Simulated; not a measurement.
# GeSb2Te4: where the electrons are, part 2 of 4

Aim: see in GeSb2Te4 how the density differs from that of free atoms, which states sit where, where a hole goes, how the density follows a moved atom, how expansion changes the bonding charge and how the functional moves the density. The geometry is as listed and is not relaxed.

DFT PBE, scalar-relativistic, plane waves, PAW. The steps go on from the part before.

### Step 5. Removing 0.1 electron a cell

A uniform background keeps the cell neutral, and the atoms stay fixed.

File input.yaml:

```yaml
crystal:
  lattice:
    - [6.11915, 0.0, 0.0]
    - [0.0, 6.11915, 0.0]
    - [-3.059575, -3.059575, 6.051415]
  atoms:
    - { symbol: Ge, position: [0.0, 0.0, 0.0] }
    - { symbol: Sb, position: [0.5, 0.5, 0.0] }
    - { symbol: Sb, position: [0.75, 0.25, 0.5] }
    - { symbol: Te, position: [0.00162, 0.50162, 0.00324] }
    - { symbol: Te, position: [0.248162, 0.248162, 0.496324] }
    - { symbol: Te, position: [0.49838, 0.99838, 0.99676] }
    - { symbol: Te, position: [0.751838, 0.751838, 0.503676] }
total_charge: 0.1
basis:
  ecutwfc: 500
  fft_grid_basis: typed
kpoints:
  mp_grid: { grid: [6, 6, 6] }
hamiltonian:
  xc: pbe
  pseudopotentials: { kind: paw }
scf:
  occupations: { method: gaussian, width: 0.05 }
output:
  forces: true
  stress: true
  eigenvalues: true
  bader: true
  write_density: true
  volumetric_format: npy
```

Launch:

```console
> dft run input.yaml --threads 2 --pin off --max-ram 4096MiB --backend cpu --events-out ev --progress --plain --runs-dir out
```

The program printed:

```text
Warning: RAYON_NUM_THREADS=2 ignored (pool sized by the plan → 2); use --threads N
Engine: dft, x86_64-unknown-linux-gnu
Pseudopotentials: kind: paw
Pseudopotential: Ge, paw, valence charge 14, recommended cutoff 420 eV (normal), Ge.paw
Pseudopotential: Sb, paw, valence charge 15, recommended cutoff 420 eV (normal), Sb.paw
Pseudopotential: Te, paw, valence charge 16, recommended cutoff 420 eV (normal), Te.paw
Functional definition: PBE
  parameter kappa = 0.804
  parameter beta = 0.06672455060314922
  exchange = pbe_x(kappa = kappa, mu = beta*pi^2/3)
  correlation = pbe_c(beta = beta)
Crystal: 7 atoms, lattice volume = 226.589 Å³
Basis set: ecut = 500 eV, 5759 PW (Γ), exchange–correlation on 90×90×120 points (8 copies of the dense FFT grid, shifted against one another)
Bands: 65, of which v1, the nominal top of the filled ones, is band 54 counted from 1 (53 counted from 0)
Symmetry: 8 space group operations
Space group: I-4m2 (ITA 119), of the structure as read, at distance tolerance 6.1e-5 Å
k-points: 30 of 216 (time reversal used)
Non-local potential: Ge, projectors of the file, l = 0: 2, l = 1: 2, l = 2: 3, l = 3: 1
Non-local potential: Sb, projectors of the file, l = 0: 2, l = 1: 2, l = 2: 2, l = 3: 2
Non-local potential: Te, projectors of the file, l = 0: 2, l = 1: 2, l = 2: 2, l = 3: 2
PAW form: soft (Blöchl's): semilocal exchange-correlation on the pseudo side does not see the compensation charge
PAW one-centre angular grid: Ge, 590 points (default); XC on 64 Gauss nodes
PAW one-centre angular grid: Sb, 590 points (default); XC on 64 Gauss nodes
PAW one-centre angular grid: Te, 590 points (default); XC on 64 Gauss nodes
Initial density: superposition of atomic densities (neutral atoms scaled as one to the charged cell's electrons: chi_scale 0, normalization atom), corrected by the library's trained network
Initial wavefunctions: pseudopotential atomic-orbital guess
Functional: x = pbe(κ = 0.804, μ = 0.2195149727645171), c = pbe(β = 0.06672455060314922)
SCF iter   1: F=—  HF=-45184.675940 eV  |F-HF|=—  |Δ(HF+E_count)|=         —  Δρ=3.07e-3  dr2=3.04e-2  ethr=1.77e-3  ⟨swp⟩=7.3  Hψ=7755  notcnv=0  defer=12
preconditioner: auto → LDOS  [metal: Δε(μ)=0.011 eV  Ē_g=8.239 eV  σ=0.050 eV  W_gap=0.12  n_scr=60 (ndim 8)  ℏωp=15.2 eV  f_vac=0.044  D(μ)=3.01/eV (n_scr^D=14)  β→1.0]
SCF iter   2: F=—  HF=-45184.669715 eV  |F-HF|=—  |Δ(HF+E_count)|=   6.23e-3  Δρ=1.83e-3  dr2=1.20e-2  ethr=2.82e-5  ⟨swp⟩=2.5  Hψ=4100  notcnv=0  defer=122
SCF iter   3: F=—  HF=-45184.664291 eV  |F-HF|=—  |Δ(HF+E_count)|=   5.42e-3  Δρ=2.37e-4  dr2=1.31e-4  ethr=1.11e-5  ⟨swp⟩=2.0  Hψ=3456  notcnv=0  defer=122
SCF iter   4: F=—  HF=-45184.664303 eV  |F-HF|=—  |Δ(HF+E_count)|=   1.29e-5  Δρ=1.17e-4  dr2=3.53e-5  ethr=1.22e-7  ⟨swp⟩=2.0  Hψ=3451  notcnv=0  defer=122
SCF iter   5: F=—  HF=-45184.664259 eV  |F-HF|=—  |Δ(HF+E_count)|=   4.41e-5  Δρ=2.85e-5  dr2=1.49e-6  ethr=3.28e-8  ⟨swp⟩=2.0  Hψ=3328  notcnv=0  defer=122
SCF iter   6: F=—  HF=-45184.664261 eV  |F-HF|=—  |Δ(HF+E_count)|=   1.54e-6  Δρ=9.42e-6  dr2=2.50e-7  ethr=1.38e-9  ⟨swp⟩=2.0  Hψ=2848  notcnv=0  defer=122
SCF iter   7: F=-45184.664261 eV  HF=-45184.664261 eV  |F-HF|=3.27e-9  |Δ(HF+E_count)|=   1.19e-7  Δρ=2.12e-6  dr2=9.44e-9  ethr=9.27e-11  ⟨swp⟩=11.8  Hψ=9633  notcnv=0
SCF 1 converged in 7 iterations: F = -45184.664261 eV  dr2 = 9.44e-9
SCF converged after 7 iterations
Free energy (F): -45184.664261 eV
Harris-Foulkes:  -45184.664261 eV  (|F-HF|=3.27e-9)
Internal energy: -45184.660407 eV  (E = F + TS)
E sigma→0 (E₀):  -45184.662334 eV
Entropy (-TS):   -0.003854 eV (-0.551 meV/atom)
Fermi energy:    8.141709 eV
--- Per-component energies (eV) ---
  E_band       = -1606.708653
  E_kinetic    = 1239.818585
  E_local      = -11206.499317  (includes V_loc(G=0)·N_el)
  E_nonlocal   = -104.444461
  E_hartree    = 5971.224066
  E_xc         = -846.491925
  E_vxc        = -669.114308  (∫ρ·V_xc dr)
  E_paw        = -29812.905857  (= ΣΔE_a)
  E_vpaw       = -2808.913591  (= ΣTr[D̂ρ^β])
  E_aug_tail   = -0.000139  (compensation charges beyond the density's cutoff)
  E_ewald      = -10425.361359
  E_smearing   = -0.003854  (= −TS)
  E_closure    = -0.000000  (closes the sum)
  E_deformation_potential = 1.343087  (in the stress; not in F)
  Σ components = -45184.664261   (vs F -45184.664261, Δ=0.00e0)
--- Forces (eV/Å), atoms counted from 1 ---
  atom   1  Ge     0.00000000    -0.00000000     0.00000000
  atom   2  Sb    -0.00000000     0.00000000     0.00000000
  atom   3  Sb     0.00000000    -0.00000000    -0.00000000
  atom   4  Te     0.00000000    -0.00000000     0.08666557
  atom   5  Te     0.00000000    -0.00000000    -0.10610331
  atom   6  Te     0.00000000     0.00000000    -0.08666557
  atom   7  Te    -0.00000000    -0.00000000     0.10610331
  max |Σ_I F_I| component: 1.97e-17 eV/Å
--- Stress (GPa, compression-positive) ---
       -0.113047       0.000000      -0.000000
        0.000000      -0.113047       0.000000
       -0.000000       0.000000       0.625065
  P = ⅓ Tr σ = 0.1330 GPa (1.330 kbar)
--- Band table (eV; the first three rows and the last of 30) ---
  k-point 0: bands = ["-28.5955", "-28.5949", "-28.5839", "-28.5818", "-28.5495", "-28.5495", "-28.5022", "-28.5022", "-28.5018", "-28.5008", "-28.1903", "-28.1894", "-28.1832", "-28.1832", "-28.0542", "-28.0522", "-28.0214", "-28.0214", "-27.9915", "-27.9909", "-21.2315", "-21.2262", "-21.2206", "-21.2175", "-21.2175", "-21.1998", "-21.1997", "-21.1986", "-21.1986", "-21.1908", "-16.6536", "-16.6500", "-16.6367", "-16.6351", "-16.6351", "-4.5563", "-2.4881", "-2.4788", "-2.0812", "-0.5878", "0.0430", "2.3010", "3.0456", "3.2932", "3.2932", "3.8197", "3.8197", "5.3766", "5.3766", "6.5847", "7.3885", "7.8001", "7.8001", "8.0415", "8.8824", "10.4512", "11.1666", "11.8248", "11.8248", "13.3839", "13.3839", "13.5154", "13.5159", "13.5159", "13.7516"]
  k-point 1: bands = ["-28.5955", "-28.5949", "-28.5839", "-28.5818", "-28.5495", "-28.5495", "-28.5022", "-28.5022", "-28.5018", "-28.5008", "-28.1902", "-28.1894", "-28.1832", "-28.1832", "-28.0542", "-28.0522", "-28.0214", "-28.0214", "-27.9914", "-27.9909", "-21.2315", "-21.2262", "-21.2206", "-21.2175", "-21.2175", "-21.1999", "-21.1996", "-21.1986", "-21.1986", "-21.1908", "-16.6536", "-16.6500", "-16.6367", "-16.6351", "-16.6351", "-4.4735", "-2.8013", "-2.3786", "-2.1832", "-0.3531", "0.1960", "2.0250", "3.1119", "3.1119", "3.5229", "4.0660", "4.0660", "5.4033", "5.4033", "6.2868", "6.6607", "7.7234", "7.7234", "7.7600", "10.0367", "10.5549", "11.2526", "11.8463", "11.8463", "12.6463", "12.6463", "12.7311", "13.2280", "13.2280", "13.7426"]
  k-point 2: bands = ["-28.5955", "-28.5949", "-28.5839", "-28.5818", "-28.5495", "-28.5495", "-28.5022", "-28.5022", "-28.5017", "-28.5009", "-28.1901", "-28.1895", "-28.1832", "-28.1832", "-28.0542", "-28.0522", "-28.0214", "-28.0214", "-27.9914", "-27.9910", "-21.2316", "-21.2262", "-21.2206", "-21.2175", "-21.2175", "-21.1998", "-21.1995", "-21.1985", "-21.1985", "-21.1908", "-16.6536", "-16.6500", "-16.6367", "-16.6351", "-16.6351", "-4.2407", "-3.2553", "-2.3902", "-2.3432", "0.1247", "0.5479", "1.6179", "2.9033", "2.9033", "4.3893", "4.4350", "4.4350", "5.2443", "5.4184", "5.4184", "6.1617", "7.6124", "7.6124", "7.7343", "9.9238", "11.4832", "11.5900", "11.6529", "11.6529", "11.9467", "11.9467", "12.5220", "12.8718", "12.8718", "13.0434"]
  k-point 29: bands = ["-28.5948", "-28.5948", "-28.5828", "-28.5828", "-28.5496", "-28.5493", "-28.5024", "-28.5021", "-28.5013", "-28.5011", "-28.1895", "-28.1894", "-28.1834", "-28.1831", "-28.0532", "-28.0532", "-28.0215", "-28.0213", "-27.9911", "-27.9910", "-21.2327", "-21.2264", "-21.2208", "-21.2176", "-21.2175", "-21.2009", "-21.2004", "-21.1988", "-21.1987", "-21.1910", "-16.6538", "-16.6501", "-16.6368", "-16.6352", "-16.6352", "-3.2385", "-2.9478", "-2.8958", "-2.5754", "-1.1507", "-1.0894", "-0.0143", "4.5717", "4.8208", "6.0539", "6.1328", "6.5781", "6.7302", "6.8631", "7.0172", "7.2607", "7.4295", "7.5579", "7.8283", "8.1322", "8.5188", "8.6566", "8.7161", "9.1102", "9.3456", "10.1472", "10.6853", "12.1530", "14.3752", "14.4213"]
--- Bader charges: 7 sites ---
  site symbol  charge [e]  shift [e]
     0     Ge      0.4258     0.0000
     1     Sb      0.5093     0.0000
     2     Sb      0.5750     0.0000
     3     Te     -0.3280     0.0000
     4     Te     -0.3771     0.0000
     5     Te     -0.3280     0.0000
     6     Te     -0.3771     0.0000
  estimated error of the sums over rays = 3.5e-4 e
```

Run time: 54 s. Hardware: 2 threads of Intel Xeon Platinum 8259CL at 2.50GHz (Skylake/Cascade Lake), shared host; peak memory 0.86 GiB.

Change of density for each electron removed.

Density after less before, for each carrier, in a lattice plane of the grid's cell (edges 6.12 and 6.12 Å, at 0.000 of the third edge), which holds Ge and Sb and Te.

Ten even steps from '0' (-10.41 × 10⁻³ per Å³) to '9' (13.92 × 10⁻³ per Å³):
```
531112221123332112221113
110122221112221112222101
111222222112221122222211
222223322222222222332222
222223222222222222232222
222222221110001112222222
111122211000000011222111
221112210012221001221112
332222210122122101222223
333222210121012101222233
332222210122122101222223
221112210012221001221112
111122211000000011222111
222222221110001112222222
222223222222222222232222
222223322222222222332222
111222222112221122222211
110122221112221112222101
531112221123332112221113
962112221133333112221126
```
Columns run along the first of these edges and rows up along the second, over one cell in 24 and 20 even steps from the bottom left corner. Atoms in the plane (fractional): Ge at (0.00, 0.00), Sb at (0.50, 0.50), Te at (0.00, 0.50), Te at (0.50, 1.00).

**Describe the change of density.**

- In space (atomic cells sized by Bader volumes, not orbital character) the change of density that the hole brings, screening included, divides as Te about 70 %, Sb about 20 % and Ge about 10 %; this need not match the band edge's orbital character.
- Outside the cores it is densest at the edge of the Te core regions.
- There is almost no counter-flow of charge.

### Step 6. Moving Te7 by 0.05 Å

The shift is (0.038, -0.013, 0.030) Å; all periodic copies of the atom move with it.

File input.yaml:

```yaml
crystal:
  lattice:
    - [6.11915, 0.0, 0.0]
    - [0.0, 6.11915, 0.0]
    - [-3.059575, -3.059575, 6.051415]
  atoms:
    - { symbol: Ge, position: [0.0, 0.0, 0.0] }
    - { symbol: Sb, position: [0.5, 0.5, 0.0] }
    - { symbol: Sb, position: [0.75, 0.25, 0.5] }
    - { symbol: Te, position: [0.00162, 0.50162, 0.00324] }
    - { symbol: Te, position: [0.248162, 0.248162, 0.496324] }
    - { symbol: Te, position: [0.49838, 0.99838, 0.99676] }
    - { symbol: Te, position: [0.7605018223, 0.7521779359, 0.5086159006] }
basis:
  ecutwfc: 500
  fft_grid_basis: typed
kpoints:
  mp_grid: { grid: [6, 6, 6] }
hamiltonian:
  xc: pbe
  pseudopotentials: { kind: paw }
scf:
  occupations: { method: gaussian, width: 0.05 }
output:
  forces: true
  stress: true
  eigenvalues: true
  bader: true
  write_density: true
  volumetric_format: npy
```

Launch:

```console
> dft run input.yaml --threads 2 --pin off --max-ram 4096MiB --backend cpu --events-out ev --progress --plain --runs-dir out
```

The program printed (excerpt; [...] marks lines left out):

```text
Warning: RAYON_NUM_THREADS=2 ignored (pool sized by the plan → 2); use --threads N
[...]
Pseudopotentials: kind: paw
Pseudopotential: Ge, paw, valence charge 14, recommended cutoff 420 eV (normal), Ge.paw
Pseudopotential: Sb, paw, valence charge 15, recommended cutoff 420 eV (normal), Sb.paw
Pseudopotential: Te, paw, valence charge 16, recommended cutoff 420 eV (normal), Te.paw
Functional definition: PBE
[...]
Crystal: 7 atoms, lattice volume = 226.589 Å³
[...]
       -0.002618      -0.037180      -0.004069
        0.000655      -0.004069       0.546418
  P = ⅓ Tr σ = 0.1621 GPa (1.621 kbar)
--- Band table (eV; the first three rows and the last of 112) ---
[...]
--- Bader charges: 7 sites ---
  site symbol  charge [e]  shift [e]
     0     Ge      0.4139     0.0000
     1     Sb      0.4910     0.0000
     2     Sb      0.5647     0.0000
     3     Te     -0.3416     0.0000
     4     Te     -0.3929     0.0000
     5     Te     -0.3383     0.0000
     6     Te     -0.3968     0.0000
  estimated error of the sums over rays = 3.5e-4 e
```

Run time: 2 min. Hardware: 2 threads of Intel Xeon Platinum 8259CL at 2.50GHz (Skylake/Cascade Lake), shared host; peak memory 1.6 GiB.

Change of the density less the rigid motion of the neutral atom's own density.

About 0.03 e is rearranged in the cell. The largest gain outside the cores, 0.005 e/Å³, lies at the edge of the Te core regions, and the largest loss, 0.004 e/Å³, at the edge of the Te core regions.

The force on it changes by 0.03 eV/Å along the move, against it: a stiffness of about 0.66 eV/Å² for this sublattice shift.

[end of part 2 of 4]
